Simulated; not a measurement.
# NbB2 (P6/mmm): how the settings move a calculation

Question: which choices in the input matter for NbB2 (P6/mmm)?

Computed with an electronic-structure code (reference: DFT PBE, scalar-relativistic, plane waves, PAW, unless a step's input says otherwise).

2 further runs of the same task are left out: 1 that didn't finish, 1 set aside as unsound or not needed. Runs told in other sessions of the task aren't counted.

## (1) The starting structure

It takes space group P6/mmm (No. 191, hexagonal). Conventional cell: a = 3.110 Å, b = 3.110 Å, c = 3.270 Å, α = 90.00°, β = 90.00°, γ = 120.00°. Nb (site symmetry 6/mmm) has 12 B at 2.43 Å in its first shell of neighbours. Around B (site symmetry -6m2) lie 3 B at 1.80 Å and 6 Nb at 2.43 Å.

As a file:

```
CELL_PARAMETERS angstrom
3.11000 0.00000 0.00000
-1.55500 2.69334 0.00000
0.00000 0.00000 3.27000
ATOMIC_POSITIONS crystal
Nb 0.00000 0.00000 0.00000
B 0.33333 0.66667 0.50000
B 0.66667 0.33333 0.50000
```

## (2) Reference

input.yaml reads:

```yaml
crystal:
  lattice:
    - [3.1100020477, 0.0, 0.0]
    - [-1.5550010239, 2.6933407791, 0.0]
    - [0.0, 0.0, 3.2700017005]
  atoms:
    - { symbol: Nb, position: [0.0, 0.0, 0.0] }
    - { symbol: B, position: [0.3333333333, 0.6666666667, 0.5] }
    - { symbol: B, position: [0.6666666667, 0.3333333333, 0.5] }
basis:
  ecutwfc: 420
  ecutrho_ratio: 4
kpoints:
  mp_grid: { grid: [8, 8, 8] }
hamiltonian:
  xc: pbe
scf:
  occupations: { method: gaussian, width: 0.05 }
output:
  forces: true
  stress: true
  eigenvalues: true
relax:
  f_tol: 0.015
  max_steps: 40
  cell: { stress_tol: 0.15, fix: [volume] }
```

Launch:

```sh
$ dft run input.yaml --threads 4 --pin off --max-ram 8192MiB --backend cpu --events-out ev --progress --plain --runs-dir out
```

The main lines of its log:

```text
[...]
Basis set: ecut = 420 eV, 551 PW (Γ), exchange–correlation on 48×48×48 points (8 copies of the dense FFT grid, shifted against one another)
[...]
k-points: 50 of 512
[...]
SCF iter   1: F=—  HF=-4866.298029 eV  |F-HF|=—  |Δ(HF+E_count)|=         —  Δρ=1.42e-3  dr2=1.31e-4  ethr=1.77e-3  ⟨swp⟩=5.7  Hψ=3759  notcnv=0
preconditioner: auto → none  [metal: Δε(μ)=0.045 eV  Ē_g=9.442 eV  σ=0.050 eV  W_gap=0.48  n_scr=8 (ndim 8)  ℏωp=23.5 eV  f_vac=0.000  D(μ)=0.90/eV (n_scr^D=8)  sad-step TF]
SCF iter   2: F=—  HF=-4866.297905 eV  |F-HF|=—  |Δ(HF+E_count)|=   1.24e-4  Δρ=8.17e-4  dr2=5.29e-5  ethr=6.87e-7  ⟨swp⟩=2.3  Hψ=1443  notcnv=0
[...]
relax step   1: F+E_penalty+E_count = -4866.29794628 eV  Δ(F+E_penalty+E_count) = +0.000e0 eV  max|allowed force component| = 2.159e-16 eV/Å  Δτ_max = 0.0000 Å  P = +4.557 GPa  Ω = 27.390 Å³  fix = [volume]  reactions: volume +4.557 GPa  (6 SCF iters, dr2 thre
[...]
relax step   2: F+E_penalty+E_count = -4866.30568536 eV  Δ(F+E_penalty+E_count) = -7.739e-3 eV  max|allowed force component| = 2.467e-16 eV/Å  Δτ_max = 0.0000 Å  P = +4.854 GPa  Ω = 27.390 Å³  energy of the carried Pulay correction = +2.128e-5 eV  fix = [volum
[...]
relax step   3: F+E_penalty+E_count = -4866.30855404 eV  Δ(F+E_penalty+E_count) = -2.869e-3 eV  max|allowed force component| = 5.119e-16 eV/Å  Δτ_max = 0.0000 Å  P = +5.066 GPa  Ω = 27.390 Å³  energy of the carried Pulay correction = +3.590e-5 eV  fix = [volum
Basis set: ecut = 420 eV, 563 PW (Γ), exchange–correlation on 48×48×48 points (8 copies of the dense FFT grid, shifted against one another)
[...]
relax step   4: F+E_penalty+E_count = -4866.30853816 eV  Δ(F+E_penalty+E_count) = +1.588e-5 eV  max|allowed force component| = 1.665e-16 eV/Å  Δτ_max = 0.0000 Å  P = +5.138 GPa  Ω = 27.390 Å³  energy of the carried Pulay correction = +4.027e-5 eV  fix = [volum
[...]
relax step   5: F+E_penalty+E_count = -4866.30861212 eV  Δ(F+E_penalty+E_count) = -5.809e-5 eV  max|allowed force component| = 4.071e-16 eV/Å  Δτ_max = 0.0000 Å  P = +5.098 GPa  Ω = 27.390 Å³  energy of the carried Pulay correction = +3.787e-5 eV  fix = [volum
[...]
SCF iter   7: F=-4866.308682 eV  HF=-4866.308682 eV  |F-HF|=1.82e-12  |Δ(HF+E_count)|=  2.73e-12  Δρ=9.53e-10  dr2=3.14e-16  ethr=1.00e-12  ⟨swp⟩=1.0  Hψ=700  notcnv=0
SCF iter   8: F=-4866.308682 eV  HF=-4866.308682 eV  |F-HF|=9.09e-13  |Δ(HF+E_count)|=  1.82e-12  Δρ=1.28e-10  dr2=1.42e-18  ethr=1.00e-12  ⟨swp⟩=1.0  Hψ=1600  notcnv=0
[...]
relax step   6: F+E_penalty+E_count = -4866.30868204 eV  Δ(F+E_penalty+E_count) = -6.991e-5 eV  max|allowed force component| = 4.441e-16 eV/Å  Δτ_max = 0.0000 Å  P = +5.106 GPa  Ω = 27.390 Å³  fix = [volume]  reactions: volume +5.106 GPa  stress off target by 
[...]
SCF converged after 8 iterations
Free energy (F): -4866.308682 eV
[...]
E sigma→0 (E₀):  -4866.308234 eV
[...]
Fermi energy:    18.681344 eV
[...]
  P = ⅓ Tr σ = 5.1062 GPa (51.062 kbar)
[...]
--- Relaxed structure (5 steps of the walk, 4 accepted, 1 SCFs on fresh bases) ---
[...]
```

Wall time 4.7 s (4 threads of AMD EPYC 7R43 (Zen 3), shared host); peak memory 0.38 GiB.

## (3) Changed: accuracy low

input.yaml reads:

```yaml
crystal:
  lattice:
    - [3.07425349713, 2.85356004049e-11, 0.0]
    - [-1.53712674859, 2.662381626173, 0.0]
    - [0.0, 0.0, 3.346493432]
  atoms:
    - { symbol: Nb, position: [1.033542223332e-34, 2.780831753384e-35, 0.0] }
    - { symbol: B, position: [0.3333333333333, 0.6666666666667, 0.5] }
    - { symbol: B, position: [0.6666666666667, 0.3333333333333, 0.5] }
basis:
  ecutwfc: 420
  ecutrho_ratio: 4
kpoints:
  mp_grid: { grid: [8, 8, 8] }
hamiltonian:
  xc: pbe
scf:
  occupations: { method: gaussian, width: 0.05 }
output:
  forces: true
  stress: true
accuracy: low
```

Launch:

```sh
$ dft run input.yaml --threads 4 --pin off --max-ram 8192MiB --backend cpu --events-out ev --progress --plain --runs-dir out
```

What it wrote:

```text
Warning: RAYON_NUM_THREADS=4 ignored (pool sized by the plan → 4); use --threads N
Engine: dft, x86_64-unknown-linux-gnu
Pseudopotentials: kind: paw
Pseudopotential: Nb, paw, valence charge 13, recommended cutoff 420 eV (normal), Nb.paw
Pseudopotential: B, paw, valence charge 3, recommended cutoff 420 eV (normal), B.paw
Functional definition: PBE
  parameter kappa = 0.804
  parameter beta = 0.06672455060314922
  exchange = pbe_x(kappa = kappa, mu = beta*pi^2/3)
  correlation = pbe_c(beta = beta)
Crystal: 3 atoms, lattice volume = 27.390 Å³
Basis set: ecut = 420 eV, 551 PW (Γ), exchange–correlation on 48×48×48 points (8 copies of the dense FFT grid, shifted against one another)
Bands: 14, of which v1, the nominal top of the filled ones, is band 10 counted from 1 (9 counted from 0)
Symmetry: 24 space group operations
Space group: P6/mmm (ITA 191), of the structure as read, at distance tolerance 3.0e-5 Å
k-points: 50 of 512
Non-local potential: Nb, projectors of the file, l = 0: 3, l = 1: 2, l = 2: 2, l = 3: 1
Non-local potential: B, projectors of the file, l = 0: 2, l = 1: 2, l = 2: 1
PAW form: soft (Blöchl's): semilocal exchange-correlation on the pseudo side does not see the compensation charge
PAW one-centre angular grid: Nb, 590 points (default); XC on 64 Gauss nodes
PAW one-centre angular grid: B, 110 points (default); XC on 64 Gauss nodes
Initial density: superposition of atomic densities (neutral atoms: chi_scale 0, normalization atom), corrected by the library's trained network
Initial wavefunctions: pseudopotential atomic-orbital guess
Functional: x = pbe(κ = 0.804, μ = 0.2195149727645171), c = pbe(β = 0.06672455060314922)
SCF iter   1: F=—  HF=-4866.309065 eV  |F-HF|=—  |Δ(HF+E_count)|=         —  Δρ=2.82e-3  dr2=1.15e-3  ethr=1.77e-3  ⟨swp⟩=5.6  Hψ=3747  notcnv=0
preconditioner: auto → none  [insulator: Δε(μ)=0.082 eV  Ē_g=9.412 eV  σ=0.050 eV  W_gap=0.74  n_scr=8 (ndim 8)  ℏωp=23.5 eV  f_vac=0.000  D(μ)=0.59/eV (n_scr^D=2)  ε∞_Penn≈7.3]
SCF iter   2: F=—  HF=-4866.308659 eV  |F-HF|=—  |Δ(HF+E_count)|=   4.06e-4  Δρ=1.18e-3  dr2=1.15e-4  ethr=6.04e-6  ⟨swp⟩=2.0  Hψ=1337  notcnv=0
SCF iter   3: F=—  HF=-4866.308679 eV  |F-HF|=—  |Δ(HF+E_count)|=   2.02e-5  Δρ=2.63e-4  dr2=4.94e-6  ethr=6.06e-7  ⟨swp⟩=1.3  Hψ=782  notcnv=0
SCF iter   4: F=—  HF=-4866.308682 eV  |F-HF|=—  |Δ(HF+E_count)|=   2.60e-6  Δρ=1.90e-5  dr2=6.70e-8  ethr=2.60e-8  ⟨swp⟩=2.1  Hψ=793  notcnv=0
iter 5 did not close the SCF: its close was put off for the readings that it lacked (scf_convergence_deferred on its scf_iter line)
SCF iter   5: F=-4866.308682 eV  HF=-4866.308682 eV  |F-HF|=1.05e-9  |Δ(HF+E_count)|=   2.73e-9  Δρ=4.81e-6  dr2=1.92e-9  ethr=3.53e-10  ⟨swp⟩=2.0  Hψ=1084  notcnv=0
SCF iter   6: F=-4866.308682 eV  HF=-4866.308682 eV  |F-HF|=2.09e-11  |Δ(HF+E_count)|=   1.28e-9  Δρ=7.04e-7  dr2=3.56e-11  ethr=1.01e-11  ⟨swp⟩=1.0  Hψ=2047  notcnv=0
SCF 1 converged in 6 iterations: F = -4866.308682 eV  dr2 = 3.56e-11
SCF converged after 6 iterations
Free energy (F): -4866.308682 eV
Harris-Foulkes:  -4866.308682 eV  (|F-HF|=2.09e-11)
Internal energy: -4866.307785 eV  (E = F + TS)
E sigma→0 (E₀):  -4866.308234 eV
Entropy (-TS):   -0.000897 eV (-0.299 meV/atom)
Fermi energy:    18.681343 eV
--- Per-component energies (eV) ---
  E_band       = -15.993566
  E_kinetic    = 498.775697
  E_local      = -701.420772  (includes V_loc(G=0)·N_el)
  E_nonlocal   = 140.616769
  E_hartree    = 226.079764
  E_xc         = -243.068144
  E_vxc        = -293.672884  (∫ρ·V_xc dr)
  E_paw        = -3230.371592  (= ΣΔE_a)
  E_vpaw       = -112.451897  (= ΣTr[D̂ρ^β])
  E_aug_tail   = 0.000007  (compensation charges beyond the density's cutoff)
  E_ewald      = -1556.919514
  E_smearing   = -0.000897  (= −TS)
  E_closure    = 0.000000  (closes the sum)
  Σ components = -4866.308682   (vs F -4866.308682, Δ=0.00e0)
--- Forces (eV/Å), atoms counted from 1 ---
  atom   1  Nb     0.00000000    -0.00000000     0.00000000
  atom   2  B     -0.00000000    -0.00000000     0.00000000
  atom   3  B      0.00000000     0.00000000     0.00000000
  max |Σ_I F_I| component: 1.85e-17 eV/Å
--- Stress (GPa, compression-positive) ---
        5.076891       0.000000       0.000000
       -0.000000       5.076891       0.000000
        0.000000       0.000000       5.164983
  P = ⅓ Tr σ = 5.1063 GPa (51.063 kbar)
```

Run time: 1.1 s. Hardware: 4 threads of AMD EPYC 7R43 (Zen 3), shared host; peak memory 0.33 GiB.

The changed keys (accuracy) make no visible difference here (energy 0.0 meV/atom).

## (4) Changing settings: n_extra_bands 16

input.yaml reads:

```yaml
crystal:
  lattice:
    - [3.07425349713, 2.85356004049e-11, 0.0]
    - [-1.53712674859, 2.662381626173, 0.0]
    - [0.0, 0.0, 3.346493432]
  atoms:
    - { symbol: Nb, position: [1.033542223332e-34, 2.780831753384e-35, 0.0] }
    - { symbol: B, position: [0.3333333333333, 0.6666666666667, 0.5] }
    - { symbol: B, position: [0.6666666666667, 0.3333333333333, 0.5] }
basis:
  ecutwfc: 420
  ecutrho_ratio: 4
kpoints:
  mp_grid: { grid: [8, 8, 8] }
hamiltonian:
  xc: pbe
scf:
  occupations: { method: gaussian, width: 0.05 }
  n_extra_bands: 16
output:
  forces: true
  stress: true
```

Launch:

```sh
$ dft run input.yaml --threads 4 --pin off --max-ram 8192MiB --backend cpu --events-out ev --progress --plain --runs-dir out
```

What it wrote:

```text
Warning: RAYON_NUM_THREADS=4 ignored (pool sized by the plan → 4); use --threads N
scf.n_extra_bands = 16 over 10 filled bands (N_el = 19.0): the run solves 26 bands
Engine: dft, x86_64-unknown-linux-gnu
Pseudopotentials: kind: paw
Pseudopotential: Nb, paw, valence charge 13, recommended cutoff 420 eV (normal), Nb.paw
Pseudopotential: B, paw, valence charge 3, recommended cutoff 420 eV (normal), B.paw
Functional definition: PBE
  parameter kappa = 0.804
  parameter beta = 0.06672455060314922
  exchange = pbe_x(kappa = kappa, mu = beta*pi^2/3)
  correlation = pbe_c(beta = beta)
Crystal: 3 atoms, lattice volume = 27.390 Å³
Basis set: ecut = 420 eV, 551 PW (Γ), exchange–correlation on 48×48×48 points (8 copies of the dense FFT grid, shifted against one another)
Bands: 26, of which v1, the nominal top of the filled ones, is band 10 counted from 1 (9 counted from 0)
Symmetry: 24 space group operations
Space group: P6/mmm (ITA 191), of the structure as read, at distance tolerance 3.0e-5 Å
k-points: 50 of 512
Non-local potential: Nb, projectors of the file, l = 0: 3, l = 1: 2, l = 2: 2, l = 3: 1
Non-local potential: B, projectors of the file, l = 0: 2, l = 1: 2, l = 2: 1
PAW form: soft (Blöchl's): semilocal exchange-correlation on the pseudo side does not see the compensation charge
PAW one-centre angular grid: Nb, 590 points (default); XC on 64 Gauss nodes
PAW one-centre angular grid: B, 110 points (default); XC on 64 Gauss nodes
Initial density: superposition of atomic densities (neutral atoms: chi_scale 0, normalization atom), corrected by the library's trained network
Initial wavefunctions: pseudopotential atomic-orbital guess
Functional: x = pbe(κ = 0.804, μ = 0.2195149727645171), c = pbe(β = 0.06672455060314922)
SCF iter   1: F=—  HF=-4866.309056 eV  |F-HF|=—  |Δ(HF+E_count)|=         —  Δρ=2.80e-3  dr2=1.10e-3  ethr=1.77e-3  ⟨swp⟩=5.3  Hψ=6304  notcnv=0  defer=92
preconditioner: auto → none  [insulator: Δε(μ)=0.082 eV  Ē_g=19.541 eV  σ=0.050 eV  W_gap=0.74  n_scr=8 (ndim 8)  ℏωp=23.5 eV  f_vac=0.000  D(μ)=0.60/eV (n_scr^D=2)  ε∞_Penn≈2.5]
SCF iter   2: F=—  HF=-4866.308667 eV  |F-HF|=—  |Δ(HF+E_count)|=   3.90e-4  Δρ=1.21e-3  dr2=1.51e-4  ethr=5.77e-6  ⟨swp⟩=1.4  Hψ=1769  notcnv=0  defer=290
SCF iter   3: F=—  HF=-4866.308681 eV  |F-HF|=—  |Δ(HF+E_count)|=   1.48e-5  Δρ=2.16e-4  dr2=4.06e-6  ethr=7.93e-7  ⟨swp⟩=1.1  Hψ=853  notcnv=0  defer=290
SCF iter   4: F=—  HF=-4866.308682 eV  |F-HF|=—  |Δ(HF+E_count)|=   6.26e-7  Δρ=1.32e-5  dr2=3.12e-8  ethr=2.14e-8  ⟨swp⟩=1.3  Hψ=907  notcnv=0  defer=290
iter 5 did not close the SCF: its close was put off for the readings that it lacked (scf_convergence_deferred on its scf_iter line)
SCF iter   5: F=-4866.308682 eV  HF=-4866.308682 eV  |F-HF|=2.76e-10  |Δ(HF+E_count)|=   1.07e-8  Δρ=2.27e-6  dr2=7.72e-10  ethr=1.64e-10  ⟨swp⟩=2.3  Hψ=1188  notcnv=0  defer=290
SCF iter   6: F=-4866.308682 eV  HF=-4866.308682 eV  |F-HF|=1.18e-11  |Δ(HF+E_count)|=  4.46e-11  Δρ=4.15e-7  dr2=2.88e-11  ethr=4.06e-12  ⟨swp⟩=1.5  Hψ=2818  notcnv=0
SCF 1 converged in 6 iterations: F = -4866.308682 eV  dr2 = 2.88e-11
SCF converged after 6 iterations
Free energy (F): -4866.308682 eV
Harris-Foulkes:  -4866.308682 eV  (|F-HF|=1.18e-11)
Internal energy: -4866.307785 eV  (E = F + TS)
E sigma→0 (E₀):  -4866.308234 eV
Entropy (-TS):   -0.000897 eV (-0.299 meV/atom)
Fermi energy:    18.681342 eV
--- Per-component energies (eV) ---
  E_band       = -15.993618
  E_kinetic    = 498.775741
  E_local      = -701.420854  (includes V_loc(G=0)·N_el)
  E_nonlocal   = 140.616795
  E_hartree    = 226.079797
  E_xc         = -243.068150
  E_vxc        = -293.672891  (∫ρ·V_xc dr)
  E_paw        = -3230.371607  (= ΣΔE_a)
  E_vpaw       = -112.451910  (= ΣTr[D̂ρ^β])
  E_aug_tail   = 0.000007  (compensation charges beyond the density's cutoff)
  E_ewald      = -1556.919514
  E_smearing   = -0.000897  (= −TS)
  E_closure    = 0.000000  (closes the sum)
  Σ components = -4866.308682   (vs F -4866.308682, Δ=0.00e0)
--- Forces (eV/Å), atoms counted from 1 ---
  atom   1  Nb     0.00000000    -0.00000000     0.00000000
  atom   2  B     -0.00000000    -0.00000000     0.00000000
  atom   3  B      0.00000000     0.00000000     0.00000000
  max |Σ_I F_I| component: 3.70e-17 eV/Å
--- Stress (GPa, compression-positive) ---
        5.076849       0.000000       0.000000
        0.000000       5.076849       0.000000
        0.000000       0.000000       5.164949
  P = ⅓ Tr σ = 5.1062 GPa (51.062 kbar)
```

Wall time 1.2 s (4 threads of AMD EPYC 7R43 (Zen 3), shared host); peak memory 0.36 GiB.

Same state: the changed band count leaves the energy within 0.5 meV/atom.

(Continued in part 2 of 2.)
